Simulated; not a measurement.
# Ge2W (I4/mmm): notebook

The runs below take Ge2W through relaxation of cell and atoms, with r2SCAN.

Program: an electronic-structure code. These are calculated values, not measurements. Logs are shortened: lines on timing, memory, paths and dates and some standing lists are left out, and cuts for length are marked.

## (1) Starting point

It takes space group I4/mmm (No. 139, tetragonal). Conventional cell: a = 3.320 Å, b = 3.320 Å, c = 8.192 Å, α = 90.00°, β = 90.00°, γ = 90.00°. W (site symmetry 4/mmm) is surrounded by 10 Ge at 2.72 to 2.73 Å. Around Ge (site symmetry 4mm) lie 5 Ge at 2.72 to 2.73 Å and 5 W at 2.72 to 2.73 Å.

## (2) Relaxation of cell and atoms, r2SCAN

input.yaml

```yaml
crystal:
  lattice:
    - [-1.66, 1.66, 4.096]
    - [1.66, -1.66, 4.096]
    - [1.66, 1.66, -4.096]
  atoms:
    - { symbol: W, position: [0.0, 0.0, 0.0] }
    - { symbol: Ge, position: [0.6667, 0.6667, 0.0] }
    - { symbol: Ge, position: [0.3333, 0.3333, 0.0] }
hamiltonian:
  xc: r2scan
  pseudopotentials: { kind: paw }
kpoints:
  mp_grid: { grid: [11, 11, 11] }
scf:
  occupations: { method: fermi_dirac, width: 0.05 }
output:
  forces: true
  stress: true
  eigenvalues: true
  write_density: true
  write_potential: true
  elf: true
  volumetric_format: npy
relax:
  f_tol: 0.01
  max_steps: 40
  cell: { stress_tol: 0.05 }
```

Potentials or basis: built-in PAW.

Started as:

```sh
dft run input.yaml --threads 2 --pin off --max-ram 5632MiB --backend cpu --events-out ev --progress --plain --runs-dir out
```

The log of the run:

```text
Warning: RAYON_NUM_THREADS=2 ignored (pool sized by the plan → 2); use --threads N
Engine: dft, x86_64-unknown-linux-gnu
Pseudopotentials: kind: paw
Pseudopotential: W, paw, valence charge 14, recommended cutoff 500 eV (meta_gga), W.paw
Pseudopotential: Ge, paw, valence charge 14, recommended cutoff 500 eV (meta_gga), Ge.paw
Functional definition: r2SCAN
  parameter k0 = 0.174
  parameter k1 = 0.065
  parameter a1 = 4.9479
  exchange = r2scan_x(k0 = k0, k1 = k1, a1 = a1)
  correlation = r2scan_c
Crystal: 3 atoms, lattice volume = 45.148 Å³
Basis set: ecut = 500 eV, 1139 PW (Γ), exchange–correlation on 144×144×144 points (64 copies of the dense FFT grid, shifted against one another)
Bands: 26, of which v1, the nominal top of the filled ones, is band 21 counted from 1 (20 counted from 0)
Symmetry: 16 space group operations
Space group: I4/mmm (ITA 139), of the structure as read, at distance tolerance 3.6e-5 Å
k-points: 126 of 1331
Non-local potential: W, projectors of the file, l = 0: 3, l = 1: 2, l = 2: 2, l = 3: 1
Non-local potential: Ge, projectors of the file, l = 0: 2, l = 1: 2, l = 2: 3, l = 3: 1
PAW form: soft (Blöchl's): semilocal exchange-correlation on the pseudo side does not see the compensation charge
PAW frozen core: W, regenerated for the run's functional (the file was generated under x = pbe(κ = 0.804, μ = 0.2195149727645171), c = pbe(β = 0.06672455060314922))
PAW frozen core: Ge, regenerated for the run's functional (the file was generated under x = pbe(κ = 0.804, μ = 0.2195149727645171), c = pbe(β = 0.06672455060314922))
PAW one-centre angular grid: W, 590 points (default); XC on 160 Gauss nodes
PAW one-centre angular grid: Ge, 590 points (default); XC on 160 Gauss nodes
Initial density: superposition of atomic densities (neutral atoms: chi_scale 0, normalization atom), corrected by the library's trained network
Initial wavefunctions: pseudopotential atomic-orbital guess
Functional: x = r2scan, c = r2scan; τ floored in thin density (d = 2e-4 eV/Å³)
SCF iter   1: F=—  HF=-19002.653852 eV  |F-HF|=—  |Δ(HF+E_count)|=         —  Δρ=9.01e-3  dr2=1.84e-2  dr2_τ=4.76e-2  ethr=1.77e-3  ⟨swp⟩=5.9  Hψ=15155  notcnv=0
preconditioner: auto → Kerker (q_TF=auto, 2.696 Å⁻¹)  [metal: Δε(μ)=0.077 eV  Ē_g=20.767 eV  σ=0.050 eV  W_gap=0.33  n_scr=14 (ndim 8)  ℏωp=32.2 eV  f_vac=0.000  D(μ)=0.73/eV (n_scr^D=2)]
SCF iter   2: F=—  HF=-19002.706613 eV  |F-HF|=—  |Δ(HF+E_count)|=   5.28e-2  Δρ=3.86e-3  dr2=2.90e-3  dr2_τ=1.79e-4  ethr=4.38e-5  ⟨swp⟩=2.0  Hψ=6999  notcnv=0  defer=57
SCF iter   3: F=—  HF=-19002.707485 eV  |F-HF|=—  |Δ(HF+E_count)|=   8.72e-4  Δρ=1.75e-3  dr2=4.34e-4  dr2_τ=2.79e-5  ethr=6.91e-6  ⟨swp⟩=2.0  Hψ=3804  notcnv=0  defer=57
SCF iter   4: F=—  HF=-19002.707819 eV  |F-HF|=—  |Δ(HF+E_count)|=   3.33e-4  Δρ=4.36e-4  dr2=4.27e-5  dr2_τ=8.44e-6  ethr=1.03e-6  ⟨swp⟩=3.0  Hψ=5761  notcnv=0  defer=57
SCF iter   5: F=—  HF=-19002.707876 eV  |F-HF|=—  |Δ(HF+E_count)|=   5.75e-5  Δρ=1.11e-4  dr2=3.90e-6  dr2_τ=1.20e-7  ethr=1.02e-7  ⟨swp⟩=2.0  Hψ=5590  notcnv=0  defer=57
SCF iter   6: F=—  HF=-19002.707881 eV  |F-HF|=—  |Δ(HF+E_count)|=   4.89e-6  Δρ=2.22e-5  dr2=4.23e-7  dr2_τ=1.16e-8  ethr=9.28e-9  ⟨swp⟩=2.0  Hψ=5601  notcnv=0  defer=57
SCF iter   7: F=-19002.707881 eV  HF=-19002.707881 eV  |F-HF|=3.37e-9  |Δ(HF+E_count)|=   9.19e-9  Δρ=5.60e-6  dr2=1.58e-8  dr2_τ=1.98e-9  ethr=2.38e-10  ⟨swp⟩=11.2  Hψ=21220  notcnv=0
SCF 1 converged in 7 iterations: F = -19002.707881 eV  dr2 = 1.58e-8
relax step   1: F+E_penalty+E_count = -19002.70788109 eV  Δ(F+E_penalty+E_count) = +0.000e0 eV  max|allowed force component| = 6.854e-1 eV/Å  Δτ_max = 0.0000 Å  P = -0.559 GPa  Ω = 45.148 Å³  (7 SCF iters, dr2 threshold 1.00e-7 eV, accepted)
Crystal: 3 atoms, lattice volume = 44.957 Å³
Initial density: handed on by an earlier stage of this run
Initial wavefunctions: those handed on with the density
iter 1 solved again at ethr=2.85e-5 eV; its pass at ethr=3.10e-3 eV (dr2=1.20e-2 eV) is discarded
SCF iter   1: F=—  HF=-19002.700293 eV  |F-HF|=—  |Δ(HF+E_count)|=         —  Δρ=7.03e-3  dr2=1.16e-2  dr2_τ=2.42e-2  ethr=2.85e-5  ⟨swp⟩=1.0  Hψ=15858  notcnv=0
preconditioner: auto → Kerker (q_TF=auto, 2.698 Å⁻¹)  [metal: Δε(μ)=0.018 eV  Ē_g=20.723 eV  σ=0.050 eV  W_gap=0.09  n_scr=14 (ndim 8)  ℏωp=32.3 eV  f_vac=0.000  D(μ)=0.61/eV (n_scr^D=2)]
SCF iter   2: F=—  HF=-19002.724946 eV  |F-HF|=—  |Δ(HF+E_count)|=   2.47e-2  Δρ=3.88e-3  dr2=2.17e-3  dr2_τ=1.21e-4  ethr=2.76e-5  ⟨swp⟩=2.0  Hψ=4788  notcnv=0
[... 22 lines left out ...]
preconditioner: auto → Kerker (q_TF=auto, 2.695 Å⁻¹)  [metal: Δε(μ)=0.077 eV  Ē_g=20.694 eV  σ=0.050 eV  W_gap=0.35  n_scr=14 (ndim 8)  ℏωp=32.2 eV  f_vac=0.000  D(μ)=0.66/eV (n_scr^D=2)]
SCF iter   2: F=—  HF=-19002.732830 eV  |F-HF|=—  |Δ(HF+E_count)|=   1.47e-4  Δρ=1.19e-4  dr2=7.16e-6  dr2_τ=5.86e-7  ethr=7.66e-8  ⟨swp⟩=2.0  Hψ=5802  notcnv=0
SCF iter   3: F=—  HF=-19002.732831 eV  |F-HF|=—  |Δ(HF+E_count)|=   2.44e-7  Δρ=5.35e-5  dr2=1.70e-6  dr2_τ=1.33e-7  ethr=1.70e-8  ⟨swp⟩=1.7  Hψ=3697  notcnv=0
SCF iter   4: F=-19002.732830 eV  HF=-19002.732830 eV  |F-HF|=6.34e-9  |Δ(HF+E_count)|=   1.12e-7  Δρ=1.06e-5  dr2=3.65e-8  dr2_τ=1.69e-9  ethr=7.14e-10  ⟨swp⟩=6.9  Hψ=21463  notcnv=0
SCF 4 converged in 4 iterations: F = -19002.732830 eV  dr2 = 3.65e-8
relax step   4: F+E_penalty+E_count = -19002.73283043 eV  Δ(F+E_penalty+E_count) = -2.350e-4 eV  max|allowed force component| = 3.976e-3 eV/Å  Δτ_max = 0.0006 Å  P = +0.020 GPa  Ω = 45.164 Å³  energy of the carried Pulay correction = -8.629e-6 eV  (4 SCF iters, dr2 threshold 3.00e-7 eV, accepted)
Initial wavefunctions: pseudopotential atomic-orbital guess (no wavefunctions were taken with the density)
iter 1 solved again at ethr=1.67e-8 eV; its pass at ethr=3.10e-3 eV (dr2=7.02e-6 eV) is discarded
SCF iter   1: F=—  HF=-19002.732836 eV  |F-HF|=—  |Δ(HF+E_count)|=         —  Δρ=1.78e-5  dr2=3.91e-8  dr2_τ=5.46e-9  ethr=1.67e-8  ⟨swp⟩=3.7  Hψ=22850  notcnv=0
preconditioner: auto → Kerker (q_TF=auto, 2.695 Å⁻¹)  [metal: Δε(μ)=0.075 eV  Ē_g=20.696 eV  σ=0.050 eV  W_gap=0.34  n_scr=14 (ndim 8)  ℏωp=32.2 eV  f_vac=0.000  D(μ)=0.66/eV (n_scr^D=2)]
SCF iter   2: F=—  HF=-19002.732836 eV  |F-HF|=—  |Δ(HF+E_count)|=   5.56e-7  Δρ=1.00e-5  dr2=1.89e-8  dr2_τ=4.22e-9  ethr=9.31e-11  ⟨swp⟩=2.0  Hψ=5368  notcnv=0
SCF iter   3: F=—  HF=-19002.732836 eV  |F-HF|=—  |Δ(HF+E_count)|=   1.46e-7  Δρ=2.67e-6  dr2=3.40e-9  dr2_τ=1.43e-10  ethr=4.50e-11  ⟨swp⟩=2.7  Hψ=4635  notcnv=0
SCF iter   4: F=—  HF=-19002.732836 eV  |F-HF|=—  |Δ(HF+E_count)|=   1.03e-9  Δρ=1.18e-6  dr2=1.91e-10  dr2_τ=7.72e-11  ethr=8.09e-12  ⟨swp⟩=2.0  Hψ=5415  notcnv=0
SCF iter   5: F=-19002.732836 eV  HF=-19002.732836 eV  |F-HF|=2.18e-11  |Δ(HF+E_count)|=   2.66e-9  Δρ=1.11e-7  dr2=9.98e-12  dr2_τ=1.72e-12  ethr=1.00e-12  ⟨swp⟩=4.9  Hψ=15925  notcnv=0
SCF 5 converged in 5 iterations: F = -19002.732836 eV  dr2 = 9.98e-12
relax step   5: F+E_penalty+E_count = -19002.73283631 eV  Δ(F+E_penalty+E_count) = -5.875e-6 eV  max|allowed force component| = 3.932e-3 eV/Å  Δτ_max = 0.0000 Å  P = +0.020 GPa  Ω = 45.164 Å³  stress off target by 2.32e-2 GPa  SCF on the basis re-selected at this cell (its energy is not comparable with the rows above)  (5 SCF iters)
basis re-selected at this cell: Δ(F+E_penalty+E_count) = -5.875e-6 eV, ΔP = +0.000 GPa vs the last step (what re-selecting the basis moved, of the pressure what is left beyond the Pulay correction that the steps carried, after the strain that the cell walked since its last selection, with what the two solves' SCF thresholds leave and, on support functions, any second-order correction that the steps lacked; it is no measure of the basis error at this ecutwfc). This SCF's stress stands 2.32e-2 GPa from its target on what of the cell is left free (relax.cell.stress_tol is 5.00e-2 GPa) and its largest allowed force component is 3.93e-3 eV/Å (relax.f_tol is 1.00e-2 eV/Å): within both
SCF converged after 5 iterations
Free energy (F): -19002.732836 eV
Harris-Foulkes:  -19002.732836 eV  (|F-HF|=2.18e-11)
Internal energy: -19002.727327 eV  (E = F + TS)
E sigma→0 (E₀):  -19002.730082 eV
Entropy (-TS):   -0.005509 eV (-1.836 meV/atom)
Fermi energy:    17.777606 eV
--- Per-component energies (eV) ---
  E_band       = -228.506098
  E_kinetic    = 678.156871
  E_local      = -4467.443697  (includes V_loc(G=0)·N_el)
  E_nonlocal   = 843.688209
  E_hartree    = 1941.190570
  E_xc         = -389.535686
  E_vxc        = -399.599827  (∫ρ·V_xc dr)
  E_paw        = -12663.169007  (= ΣΔE_a)
  E_vpaw       = -787.120104  (= ΣTr[D̂ρ^β])
  E_aug_tail   = -0.000015  (compensation charges beyond the density's cutoff)
  E_vtau       = 21.431372  (kinetic-family band-sum trace: ∫τ·v_τ [+ j·A + Jᵃ·Aᵃ] dr)
  E_ewald      = -4942.855091
  E_core_change = -2.759480  (= ΣΔE_core)
  E_smearing   = -0.005509  (= −TS)
  E_closure    = 0.000000  (closes the sum)
  Σ components = -19002.732836   (vs F -19002.732836, Δ=0.00e0)
--- Forces (eV/Å), atoms counted from 1 ---
  atom   1  W     -0.00000000     0.00000000     0.00000000
  atom   2  Ge    -0.00000000     0.00000000    -0.00393225
  atom   3  Ge     0.00000000     0.00000000     0.00393225
  max |Σ_I F_I| component: 4.86e-17 eV/Å
--- Stress (GPa, compression-positive) ---
        0.023163       0.000000       0.000000
        0.000000       0.023163       0.000000
        0.000000       0.000000       0.014598
  P = ⅓ Tr σ = 0.0203 GPa (0.203 kbar)
--- Band table (eV; the first three rows and the last of 126) ---
  k-point 0: bands = ["-58.1806", "-21.8099", "-21.8015", "-21.8015", "-7.8302", "-7.8217", "-7.8009", "-7.7754", "-7.7754", "-7.7456", "-7.7346", "-7.7346", "-7.7301", "-7.6836", "2.9185", "11.0179", "12.6588", "14.8158", "15.0081", "15.0081", "18.3768", "20.2205", "21.0777", "21.0777", "22.0359", "22.9992"]
  k-point 1: bands = ["-58.1797", "-21.8138", "-21.8125", "-21.8073", "-7.8339", "-7.8160", "-7.8035", "-7.7809", "-7.7746", "-7.7429", "-7.7389", "-7.7377", "-7.7203", "-7.6808", "3.1811", "11.2552", "12.2137", "14.5021", "14.8429", "15.5999", "17.2698", "19.6307", "20.9849", "21.2225", "21.9653", "22.5108"]
  k-point 2: bands = ["-58.1775", "-21.8455", "-21.8420", "-21.8006", "-7.8515", "-7.8043", "-7.8034", "-7.7893", "-7.7682", "-7.7482", "-7.7443", "-7.7284", "-7.7109", "-7.6718", "3.9412", "11.5837", "11.7936", "13.4240", "14.9613", "15.4058", "16.1098", "19.4154", "21.1994", "21.4546", "21.7436", "22.2350"]
  k-point 125: bands = ["-58.1801", "-21.8177", "-21.8146", "-21.8005", "-7.8891", "-7.8336", "-7.8277", "-7.8227", "-7.8190", "-7.7209", "-7.6924", "-7.6915", "-7.6861", "-7.6644", "5.1728", "6.1330", "14.1744", "15.3182", "16.5682", "16.9965", "17.2588", "17.2808", "18.7958", "21.3416", "22.3250", "25.1736"]
--- Relaxed structure (4 steps of the walk, 4 accepted, 1 SCFs on fresh bases) ---
  F+E_penalty+E_count = -19002.73283631 eV   max|allowed force component| = 3.932e-3 eV/Å   (the final SCF, on the basis selected at the relaxed cell)
  cell:  # Å, volume = 45.1643 Å³
    - [-1.6613425132324946, 1.6613425132324946, 4.090883417755791]
    - [1.6613425132324946, -1.6613425132324946, 4.090883417755791]
    - [1.6613425132324946, 1.6613425132324946, -4.090883417755791]
  atoms:
    - { symbol: W, position: [7.058607893785833e-20, 7.058607893785851e-20, 2.7917282702902334e-34] }
    - { symbol: Ge, position: [0.6623543088106892, 0.6623543088106892, -5.220824637286845e-35] }
    - { symbol: Ge, position: [0.33764569118931087, 0.33764569118931087, -9.778091650794511e-35] }
```

Wall time 60 s (2 threads of AMD EPYC 7R43 (Zen 3), shared host); peak memory 0.74 GiB.

What came out:

| Quantity | Value |
| --- | --- |
| Free energy | -19002.7328 eV |
| Relaxed volume | 15.05 Å³/atom |
| Relaxed cell | a = 4.718 Å, b = 4.718 Å, c = 4.718 Å, α = 138.76°, β = 138.76°, γ = 59.74° |
| Space group after relaxing (to 0.05 Å) | I4/mmm (No. 139) |
| Energy gained by relaxing | 8.3 meV/atom |
| Ionic steps | 5 |
| Pressure after relaxing | 0.0 GPa |
| Largest force after relaxing | 0.004 eV/Å |
| Band gap on the k mesh | none (metal or under the smearing width) |

Forces on the atoms (eV/Å):
```
W    0.000  0.000  0.000
Ge   0.000  0.000 -0.004
Ge   0.000  0.000  0.004
```

The path:
| step | energy change (eV) | largest force (eV/Å) | volume (Å³) |
| --- | --- | --- | --- |
| 1 | 0.0000 | 0.6854 | 45.15 |
| 2 | -0.0176 | 0.3348 | 44.96 |
| 3 | -0.0247 | 0.0042 | 45.26 |
| 4 | -0.0249 | 0.0040 | 45.16 |
| 5 | -0.0250 | 0.0039 | 45.16 |

Final structure:
```xyz
3
Lattice="-1.6613 1.6613 4.0909 1.6613 -1.6613 4.0909 1.6613 1.6613 -4.0909" Properties=species:S:1:pos:R:3 pbc="T T T"
W     0.0000    0.0000    0.0000
Ge    0.0000    0.0000    5.4192
Ge    0.0000    0.0000    2.7625
```

Caveat: the plane-wave basis is chosen anew once the cell has moved, so the energies of steps on either side of that aren't comparable; the PAW data sets come from PBE, with cores solved anew for the run's functional, which leaves a small shift of forces and pressure. The run has no spin-orbit coupling, so splittings on W are missing.

(Continued in part 2 of 2.)
